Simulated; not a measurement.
# TaOs3: single points about a listed cell, part 2 of 2

A set of self-consistent runs on TaOs3 under further strains and shifts, swapped elements, distortions that keep the symmetry, to map its energy surface near the listed cell.

DFT PBE, scalar-relativistic, plane waves, PAW.

## Step 4: Substitution of an element, cell strained: Os → Au

File input.yaml:

```yaml
crystal:
  lattice:
    - [2.6020856118, 0.0, 0.0]
    - [-1.3010428059, 2.2534722426, 0.0]
    - [0.0, 0.0, 9.0142874209]
  atoms:
    - { symbol: Ta, position: [0.66666667, 0.33333333, 0.0] }
    - { symbol: Au, position: [0.66666667, 0.33333333, 0.5] }
    - { symbol: Au, position: [0.33333333, 0.66666667, 0.2492229364] }
    - { symbol: Au, position: [0.33333333, 0.66666667, 0.7507770636] }
basis:
  ecutwfc: 420
kpoints:
  mp_grid: { grid: [18, 18, 6] }
hamiltonian:
  xc: pbe
scf:
  occupations: { method: gaussian, width: 0.1 }
output:
  forces: true
  stress: true
  eigenvalues: true
```

What it wrote:

```text
Warning: RAYON_NUM_THREADS=1 ignored (pool sized by the plan → 1); use --threads N
Engine: dft, x86_64-unknown-linux-gnu
Pseudopotentials: kind: paw
Pseudopotential: Ta, paw, valence charge 13, recommended cutoff 420 eV (normal), Ta.paw
Pseudopotential: Au, paw, valence charge 19, recommended cutoff 420 eV (normal), Au.paw
Functional definition: PBE
  parameter kappa = 0.804
  parameter beta = 0.06672455060314922
  exchange = pbe_x(kappa = kappa, mu = beta*pi^2/3)
  correlation = pbe_c(beta = beta)
Crystal: 4 atoms, lattice volume = 52.857 Å³
Basis set: ecut = 420 eV, 1057 PW (Γ), exchange–correlation on 36×36×128 points (8 copies of the dense FFT grid, shifted against one another)
Bands: 42, of which v1, the nominal top of the filled ones, is band 35 counted from 1 (34 counted from 0)
Symmetry: 12 space group operations
Space group: P-6m2 (ITA 187), of the structure as read, at distance tolerance 3.8e-5 Å
k-points: 148 of 1944 (time reversal used)
Non-local potential: Ta, projectors of the file, l = 0: 3, l = 1: 2, l = 2: 2, l = 3: 1
Non-local potential: Au, projectors of the file, l = 0: 3, l = 1: 2, l = 2: 2, l = 3: 1
PAW form: soft (Blöchl's): semilocal exchange-correlation on the pseudo side does not see the compensation charge
PAW one-centre angular grid: Ta, 590 points (default); XC on 64 Gauss nodes
PAW one-centre angular grid: Au, 590 points (default); XC on 64 Gauss nodes
Initial density: superposition of atomic densities (neutral atoms: chi_scale 0, normalization atom), corrected by the library's trained network
Initial wavefunctions: pseudopotential atomic-orbital guess
Functional: x = pbe(κ = 0.804, μ = 0.2195149727645171), c = pbe(β = 0.06672455060314922)
SCF iter   1: F=—  HF=-49375.516275 eV  |F-HF|=—  |Δ(HF+E_count)|=         —  Δρ=1.23e-2  dr2=9.34e-1  ethr=1.77e-3  ⟨swp⟩=6.1  Hψ=21576  notcnv=0  defer=33
preconditioner: auto → Kerker (q_TF=auto, 2.859 Å⁻¹)  [metal: Δε(μ)=0.016 eV  Ē_g=10.758 eV  σ=0.100 eV  W_gap=0.09  n_scr=14 (ndim 8)  ℏωp=31.5 eV  f_vac=0.000  D(μ)=1.60/eV (n_scr^D=6)]
SCF iter   2: F=—  HF=-49375.474379 eV  |F-HF|=—  |Δ(HF+E_count)|=   4.19e-2  Δρ=7.28e-3  dr2=3.46e-1  ethr=1.33e-3  ⟨swp⟩=1.0  Hψ=7400  notcnv=0  defer=40
SCF iter   3: F=—  HF=-49375.447215 eV  |F-HF|=—  |Δ(HF+E_count)|=   2.72e-2  Δρ=2.04e-3  dr2=1.10e-2  ethr=4.94e-4  ⟨swp⟩=2.0  Hψ=6304  notcnv=0  defer=47
SCF iter   4: F=—  HF=-49375.445652 eV  |F-HF|=—  |Δ(HF+E_count)|=   1.56e-3  Δρ=6.76e-4  dr2=1.00e-3  ethr=1.57e-5  ⟨swp⟩=1.6  Hψ=7336  notcnv=0  defer=125
SCF iter   5: F=—  HF=-49375.445488 eV  |F-HF|=—  |Δ(HF+E_count)|=   1.64e-4  Δρ=1.63e-4  dr2=1.87e-5  ethr=1.43e-6  ⟨swp⟩=2.2  Hψ=8065  notcnv=0  defer=125
SCF iter   6: F=—  HF=-49375.445516 eV  |F-HF|=—  |Δ(HF+E_count)|=   2.78e-5  Δρ=4.43e-5  dr2=2.34e-6  ethr=2.67e-8  ⟨swp⟩=2.0  Hψ=8885  notcnv=0  defer=199
SCF iter   7: F=-49375.445515 eV  HF=-49375.445516 eV  |F-HF|=5.47e-8  |Δ(HF+E_count)|=   2.43e-7  Δρ=1.36e-5  dr2=8.77e-8  ethr=1.43e-10  ⟨swp⟩=8.5  Hψ=30605  notcnv=0
SCF 1 converged in 7 iterations: F = -49375.445515 eV  dr2 = 8.77e-8
SCF converged after 7 iterations
Free energy (F): -49375.445515 eV
Harris-Foulkes:  -49375.445516 eV  (|F-HF|=5.47e-8)
Internal energy: -49375.435599 eV  (E = F + TS)
E sigma→0 (E₀):  -49375.440557 eV
Entropy (-TS):   -0.009916 eV (-2.479 meV/atom)
Fermi energy:    28.678940 eV
--- Per-component energies (eV) ---
  E_band       = -251.829633
  E_kinetic    = 2222.653507
  E_local      = -4926.552661  (includes V_loc(G=0)·N_el)
  E_nonlocal   = 238.505833
  E_hartree    = 2232.780639
  E_xc         = -919.161309
  E_vxc        = -1052.526143  (∫ρ·V_xc dr)
  E_paw        = -37519.181180  (= ΣΔE_a)
  E_vpaw       = -1199.470909  (= ΣTr[D̂ρ^β])
  E_aug_tail   = 0.004449  (compensation charges beyond the density's cutoff)
  E_ewald      = -10704.484877
  E_smearing   = -0.009916  (= −TS)
  E_closure    = -0.000000  (closes the sum)
  Σ components = -49375.445515   (vs F -49375.445515, Δ=0.00e0)
--- Forces (eV/Å), atoms counted from 1 ---
  atom   1  Ta     0.00000000    -0.00000000     0.00000000
  atom   2  Au     0.00000000    -0.00000000     0.00000000
  atom   3  Au     0.00000000    -0.00000000    -0.35317201
  atom   4  Au     0.00000000    -0.00000000     0.35317201
  max |Σ_I F_I| component: 7.40e-17 eV/Å
--- Stress (GPa, compression-positive) ---
      118.308977       0.000000       0.000000
       -0.000000     118.308977       0.000000
        0.000000       0.000000      88.406827
  P = ⅓ Tr σ = 108.3416 GPa (1083.416 kbar)
--- Band table (eV; the first three rows and the last of 148) ---
  k-point 0: bands = ["-78.5155", "-78.5152", "-78.0680", "-38.9933", "-30.1334", "-30.0753", "-29.7346", "-29.7346", "-29.7336", "-29.7336", "-29.5472", "-29.3183", "-29.3183", "-6.0294", "-4.2797", "-4.2797", "15.7618", "17.3821", "17.8816", "19.9374", "21.5492", "21.5574", "21.9324", "21.9324", "21.9948", "21.9948", "22.3637", "22.3637", "24.0030", "24.0030", "24.5326", "24.5326", "24.8698", "25.4773", "25.4773", "26.5529", "29.2273", "29.2273", "33.8202", "33.8202", "34.1483", "40.3401"]
  k-point 1: bands = ["-78.5155", "-78.5152", "-78.0680", "-38.9933", "-30.1323", "-30.0765", "-29.7347", "-29.7347", "-29.7336", "-29.7336", "-29.5470", "-29.3183", "-29.3183", "-6.0294", "-4.2797", "-4.2797", "15.8229", "17.2280", "17.9351", "19.8846", "21.3171", "21.9355", "21.9355", "21.9897", "21.9897", "22.0386", "22.3652", "22.3652", "24.0017", "24.0017", "24.5443", "24.5443", "24.8364", "25.4651", "25.4651", "26.3147", "29.2297", "29.2297", "33.8222", "33.8222", "34.4788", "40.0611"]
  k-point 2: bands = ["-78.5155", "-78.5152", "-78.0680", "-38.9933", "-30.1299", "-30.0792", "-29.7346", "-29.7346", "-29.7337", "-29.7337", "-29.5468", "-29.3183", "-29.3183", "-6.0295", "-4.2797", "-4.2797", "15.9823", "16.9282", "17.9995", "19.7996", "21.2365", "21.9447", "21.9447", "21.9762", "21.9762", "22.3682", "22.3682", "22.6865", "23.9989", "23.9989", "24.5686", "24.5686", "24.6947", "25.4398", "25.4398", "25.8400", "29.2343", "29.2343", "33.8261", "33.8261", "35.2398", "39.2783"]
  k-point 147: bands = ["-78.4717", "-78.4717", "-78.0246", "-38.6242", "-30.1338", "-30.1236", "-30.1223", "-30.1192", "-30.0208", "-29.9960", "-29.7019", "-29.6828", "-29.5062", "-6.2021", "-6.1860", "-5.4865", "20.0281", "20.2516", "20.5786", "20.6101", "20.8744", "20.9079", "21.3137", "21.6742", "21.7100", "21.8391", "23.1497", "23.3145", "24.1074", "24.2017", "25.5422", "27.6999", "28.1683", "28.5542", "28.5676", "31.0871", "32.3864", "32.4175", "33.6376", "34.8144", "35.7566", "36.0232"]
```

Run time: 11 s. Hardware: 1 thread of an x86-64 CPU, shared host; peak memory 0.55 GiB.

## Step 5: A change within the space group

What differs from the listed cell: strain xx, yy, zz, yz, xz, xy = -2.4, -2.4, -0.9, +0.0, +0.0, +0.0 %; atoms moved by 0.03 Å root mean square, at most 0.04 Å.

File input.yaml:

```yaml
crystal:
  lattice:
    - [2.7209095411, 0.0, 0.0]
    - [-1.3604547706, 2.356376784, 0.0]
    - [0.0, 0.0, 9.0057493362]
  atoms:
    - { symbol: Ta, position: [0.66666667, 0.33333333, 0.0] }
    - { symbol: Os, position: [0.66666667, 0.33333333, 0.5] }
    - { symbol: Os, position: [0.33333333, 0.66666667, 0.2601170809] }
    - { symbol: Os, position: [0.33333333, 0.66666667, 0.7398829191] }
basis:
  ecutwfc: 420
kpoints:
  mp_grid: { grid: [18, 18, 6] }
hamiltonian:
  xc: pbe
scf:
  occupations: { method: gaussian, width: 0.1 }
output:
  forces: true
  stress: true
  eigenvalues: true
  populations: true
```

What it wrote:

```text
Warning: RAYON_NUM_THREADS=1 ignored (pool sized by the plan → 1); use --threads N
[... 9 set-up lines as earlier in the session ...]
Crystal: 4 atoms, lattice volume = 57.740 Å³
Basis set: ecut = 420 eV, 1153 PW (Γ), exchange–correlation on 40×40×128 points (8 copies of the dense FFT grid, shifted against one another)
Bands: 37, of which v1, the nominal top of the filled ones, is band 31 counted from 1 (30 counted from 0)
[... 1 set-up line as earlier in the session ...]
Space group: P-6m2 (ITA 187), of the structure as read, at distance tolerance 3.9e-5 Å
k-points: 148 of 1944 (time reversal used)
[... 8 set-up lines as earlier in the session ...]
SCF iter   1: F=—  HF=-44085.595033 eV  |F-HF|=—  |Δ(HF+E_count)|=         —  Δρ=1.18e-2  dr2=1.46e-1  ethr=1.77e-3  ⟨swp⟩=5.2  Hψ=18470  notcnv=0
preconditioner: auto → Kerker (q_TF=auto, 2.753 Å⁻¹)  [metal: Δε(μ)=0.020 eV  Ē_g=5.952 eV  σ=0.100 eV  W_gap=0.11  n_scr=12 (ndim 8)  ℏωp=26.3 eV  f_vac=0.000  D(μ)=2.26/eV (n_scr^D=6)]
SCF iter   2: F=—  HF=-44085.590206 eV  |F-HF|=—  |Δ(HF+E_count)|=   4.83e-3  Δρ=6.85e-3  dr2=6.42e-2  ethr=2.39e-4  ⟨swp⟩=1.0  Hψ=6660  notcnv=0
SCF iter   3: F=—  HF=-44085.585291 eV  |F-HF|=—  |Δ(HF+E_count)|=   4.91e-3  Δρ=9.45e-4  dr2=9.43e-4  ethr=1.05e-4  ⟨swp⟩=2.5  Hψ=6991  notcnv=0
SCF iter   4: F=—  HF=-44085.585222 eV  |F-HF|=—  |Δ(HF+E_count)|=   6.93e-5  Δρ=1.72e-4  dr2=2.79e-5  ethr=1.55e-6  ⟨swp⟩=1.5  Hψ=6031  notcnv=0
SCF iter   5: F=—  HF=-44085.585233 eV  |F-HF|=—  |Δ(HF+E_count)|=   1.08e-5  Δρ=4.40e-5  dr2=2.25e-6  ethr=4.58e-8  ⟨swp⟩=2.2  Hψ=7705  notcnv=0
SCF iter   6: F=-44085.585233 eV  HF=-44085.585233 eV  |F-HF|=3.13e-8  |Δ(HF+E_count)|=   2.03e-7  Δρ=8.90e-6  dr2=5.64e-8  ethr=1.64e-10  ⟨swp⟩=5.9  Hψ=21765  notcnv=0
SCF 1 converged in 6 iterations: F = -44085.585233 eV  dr2 = 5.64e-8
SCF converged after 6 iterations
Free energy (F): -44085.585233 eV
Harris-Foulkes:  -44085.585233 eV  (|F-HF|=3.13e-8)
Internal energy: -44085.573563 eV  (E = F + TS)
E sigma→0 (E₀):  -44085.579398 eV
Entropy (-TS):   -0.011670 eV (-2.917 meV/atom)
Fermi energy:    24.851100 eV
--- Per-component energies (eV) ---
  E_band       = -272.086513
  E_kinetic    = 2059.731653
  E_local      = -3173.128442  (includes V_loc(G=0)·N_el)
  E_nonlocal   = 11.068856
  E_hartree    = 1316.836256
  E_xc         = -1021.724075
  E_vxc        = -1060.433072  (∫ρ·V_xc dr)
  E_paw        = -35433.292450  (= ΣΔE_a)
  E_vpaw       = -742.998035  (= ΣTr[D̂ρ^β])
  E_aug_tail   = -0.000092  (compensation charges beyond the density's cutoff)
  E_ewald      = -7845.065268
  E_smearing   = -0.011670  (= −TS)
  E_closure    = 0.000000  (closes the sum)
  Σ components = -44085.585233   (vs F -44085.585233, Δ=0.00e0)
--- Forces (eV/Å), atoms counted from 1 ---
  atom   1  Ta     0.00000000    -0.00000000     0.00000000
  atom   2  Os    -0.00000000    -0.00000000     0.00000000
  atom   3  Os     0.00000000     0.00000000     0.72310873
  atom   4  Os     0.00000000     0.00000000    -0.72310873
  max |Σ_I F_I| component: 2.31e-17 eV/Å
--- Stress (GPa, compression-positive) ---
       21.439062       0.000000       0.000000
        0.000000      21.439062       0.000000
        0.000000       0.000000      12.988970
  P = ⅓ Tr σ = 18.6224 GPa (186.224 kbar)
--- Band table (eV; the first three rows and the last of 148) ---
  k-point 0: bands = ["-61.7821", "-61.4235", "-61.4184", "-42.4061", "-21.5374", "-20.9034", "-20.8344", "-20.8344", "-20.6192", "-20.4763", "-20.4763", "-20.4649", "-20.4649", "-9.1326", "-8.1035", "-8.1035", "14.3500", "16.5742", "16.8181", "18.0238", "21.4541", "21.7032", "21.7032", "21.7214", "21.9940", "21.9940", "22.5211", "22.5211", "22.9955", "24.1011", "24.1011", "24.8814", "24.8814", "24.9378", "26.3951", "26.3951", "26.6063"]
  k-point 1: bands = ["-61.7821", "-61.4235", "-61.4184", "-42.4061", "-21.5369", "-20.9056", "-20.8344", "-20.8344", "-20.6175", "-20.4763", "-20.4763", "-20.4649", "-20.4649", "-9.1326", "-8.1035", "-8.1035", "14.4151", "16.2577", "16.9914", "18.0806", "21.5332", "21.6984", "21.6984", "21.8106", "21.9995", "21.9995", "22.5159", "22.5159", "22.9917", "24.0995", "24.0995", "24.7185", "24.9499", "24.9499", "26.1548", "26.1548", "26.7784"]
  k-point 2: bands = ["-61.7821", "-61.4235", "-61.4184", "-42.4061", "-21.5357", "-20.9100", "-20.8344", "-20.8344", "-20.6142", "-20.4763", "-20.4763", "-20.4649", "-20.4649", "-9.1327", "-8.1035", "-8.1035", "14.5812", "15.8336", "17.1078", "18.1764", "21.6428", "21.6896", "21.6896", "22.0089", "22.0089", "22.0956", "22.5072", "22.5072", "23.0226", "24.0935", "24.0935", "24.1945", "25.1484", "25.1484", "25.8010", "25.8010", "26.9368"]
  k-point 147: bands = ["-61.7071", "-61.3534", "-61.3534", "-42.1900", "-21.4653", "-21.4140", "-21.3350", "-21.0310", "-21.0235", "-20.9767", "-20.8214", "-20.7777", "-20.6808", "-9.3967", "-9.3915", "-8.7976", "18.9138", "19.3037", "19.6816", "19.8134", "19.8459", "20.5331", "20.6067", "21.3651", "21.5859", "21.7837", "22.5857", "23.3243", "23.4899", "24.6971", "26.0560", "26.4701", "26.5675", "27.1982", "27.3325", "29.2264", "31.2611"]
--- Löwdin populations: 4 sites ---
  site symbol       q [e]
     0     Ta     12.9850
     1     Os     15.8009
     2     Os     15.8008
     3     Os     15.8008
  spilling = 0.010041 (of n_electrons = 61.000000)
```

Wall time 12 s (1 thread of an x86-64 CPU, shared host); peak memory 0.54 GiB.

Per atom:

```csv
atom,Löwdin electrons
Ta1,12.98
Os2,15.80
Os3,15.80
Os4,15.80
```

The Löwdin counts miss 0.61 of the 61 electrons, which the atomic orbitals do not span, so they are no charges.

## Step 6: Summary of results

The summary covers parts 1 to 2.

```
step                                                case  energy (meV/atom)  pressure (GPa)  largest force (eV/Å)  gap on the mesh (eV)
   2                      a distortion of lower symmetry               +0.0           -26.7                  1.92                  0.00
   4  substitution of an element, cell strained: Os → Au                n/a           108.3                  0.35                  0.00
   5                     a change within the space group            -503.4*            18.6                  0.72                  0.00
```

Energies are counted from step 2, with the smearing taken to zero; a star marks another k mesh, which can shift energies by itself, so starred rows don't rank against the others. Other atoms or functionals have another zero of energy (n/a). A gap of 0.00 means none on the mesh at this level.

In words: Among the distorted cells of the listed formula and level the largest force, 1.92 eV/Å, comes in step 2, shared by 2 atoms. The distorted cells of the listed formula and level show no gap on the mesh. The runs treat Au, Os, Ta without spin-orbit coupling.
